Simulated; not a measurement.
# Sb2Au: a trial structure relaxed, part 2 of 2

Aim: relax Sb2Au from this start, structure reported for this formula (Fm-3m, No. 225), and see where it ends.

DFT PBE, scalar-relativistic, plane waves, PAW. Earlier steps stand in the parts before.

## (4) Relaxing cell and atoms

input.yaml

```yaml
crystal:
  lattice:
    - [0.0, 3.4410299982, 3.4410299982]
    - [3.4410299982, 0.0, 3.4410299982]
    - [3.4410299982, 3.4410299982, 0.0]
  atoms:
    - { symbol: Sb, position: [0.25, 0.25, 0.25] }
    - { symbol: Sb, position: [0.75, 0.75, 0.75] }
    - { symbol: Au, position: [0.0, 0.0, 0.0] }
basis:
  ecutwfc: 420
kpoints:
  mp_grid: { grid: [12, 12, 12] }
hamiltonian:
  xc: pbe
scf:
  occupations: { method: gaussian, width: 0.1 }
output:
  forces: true
  stress: true
  eigenvalues: true
relax:
  adjacent_minimum: "off"
  f_tol: 0.01
  max_steps: 80
  cell: { stress_tol: 0.05 }
```

The run is started by

```bash
> dft run input.yaml --threads 1 --pin off --max-ram 2560MiB --backend cpu --events-out ev --progress --plain --runs-dir out
```

Output, cut to the lines that bear on the results:

```text
Warning: RAYON_NUM_THREADS=1 ignored (pool sized by the plan → 1); use --threads N
[...]
Pseudopotentials: kind: paw
Pseudopotential: Sb, paw, valence charge 15, recommended cutoff 420 eV (normal), Sb.paw
Pseudopotential: Au, paw, valence charge 19, recommended cutoff 420 eV (normal), Au.paw
Functional definition: PBE
[...]
Crystal: 3 atoms, lattice volume = 81.488 Å³
Basis set: ecut = 420 eV, 1639 PW (Γ), exchange–correlation on 72×72×72 points (8 copies of the dense FFT grid, shifted against one another)
Bands: 30, of which v1, the nominal top of the filled ones, is band 25 counted from 1 (24 counted from 0)
Symmetry: 48 space group operations
Space group: Fm-3m (ITA 225), of the structure as read, at distance tolerance 4.3e-5 Å
k-points: 72 of 1728
[...]
SCF iter   1: F=—  HF=-26118.134540 eV  |F-HF|=—  |Δ(HF+E_count)|=         —  Δρ=2.51e-3  dr2=7.41e-3  ethr=1.77e-3  ⟨swp⟩=6.4  Hψ=9149  notcnv=0
[...]
--- Forces (eV/Å), atoms counted from 1 ---
  atom   1  Sb     0.00000000     0.00000000    -0.00000000
  atom   2  Sb     0.00000000    -0.00000000    -0.00000000
  atom   3  Au     0.00000000     0.00000000    -0.00000000
[...]
--- Stress (GPa, compression-positive) ---
       -0.008170      -0.000000      -0.000000
       -0.000000      -0.008170       0.000000
       -0.000000      -0.000000      -0.008170
  P = ⅓ Tr σ = -0.0082 GPa (-0.082 kbar)
--- Band table (eV; the first three rows and the last of 72) ---
[...]
--- Relaxed structure (1 steps of the walk, 1 accepted, 1 SCFs on fresh bases) ---
  F+E_penalty+E_count = -26118.13399921 eV   max|allowed force component| = 3.084e-17 eV/Å   (the final SCF, on the basis selected at the relaxed cell)
  cell:  # Å, volume = 81.4883 Å³
    - [0.0, 3.4410299982, 3.4410299982]
    - [3.4410299982, 0.0, 3.4410299982]
    - [3.4410299982, 3.4410299982, 0.0]
  atoms:
    - { symbol: Sb, position: [0.25, 0.25, 0.25] }
    - { symbol: Sb, position: [0.7500000000000001, 0.7500000000000001, 0.7500000000000001] }
    - { symbol: Au, position: [0.0, 0.0, 0.0] }
```

It took 20 s on 1 thread of Arm Neoverse V2, shared host; peak memory 0.44 GiB.

The steps of the relaxation:

| step | energy from step 1 (eV/cell) | largest force component (eV/Å) | pressure (GPa) | volume (Å³) |
| --- | --- | --- | --- | --- |
| 1 | 0.0000 | 0.0000 | -0.01 | 81.49 |
| 2 | 0.0000 | 0.0000 | -0.01 | 81.49 |

Step 1 is the start. Step 2 repeats the geometry before it on a plane-wave basis chosen anew for that cell, so its energy need not be comparable with the rows above.

Lengths and angles in the start's conventional setting:

|  | before | after | change |
| --- | --- | --- | --- |
| a (Å) | 6.882 | 6.882 | 0.0 % |
| b (Å) | 6.882 | 6.882 | 0.0 % |
| c (Å) | 6.882 | 6.882 | 0.0 % |
| volume (Å³/atom) | 27.16 | 27.16 | 0.0 % |
| shortest distance (Å) | 2.980 | 2.980 | 0.0 % |
| space group (0.01 Å) | Fm-3m | Fm-3m | same |

The run keeps the 48 symmetry operations of the start, so it could not have lowered the symmetry.

## (5) Results

What follows sums up all 2 parts. Changes of volume or cell count from the first structure of part 1.

Formation energies count from the elements, computed with the same settings in runs not shown here.

```
                          quantity                                                                      value
               cell (conventional)  a = 6.882 Å, b = 6.882 Å, c = 6.882 Å, α = 90.00°, β = 90.00°, γ = 90.00°
                       space group                                                            Fm-3m (No. 225)
                            volume                                                              27.16 Å³/atom
                   gap on the mesh                                                               none (metal)
formation energy from the elements                                                             +0.057 eV/atom
```

The space group stayed Fm-3m, and from the first guess the volume went from 24.57 to 27.16 Å³/atom. The formation energy of +0.06 eV/atom is positive, so the elements lie lower than this structure; another structure of the compound can lie lower. The runs treat Au, Sb without spin-orbit coupling.
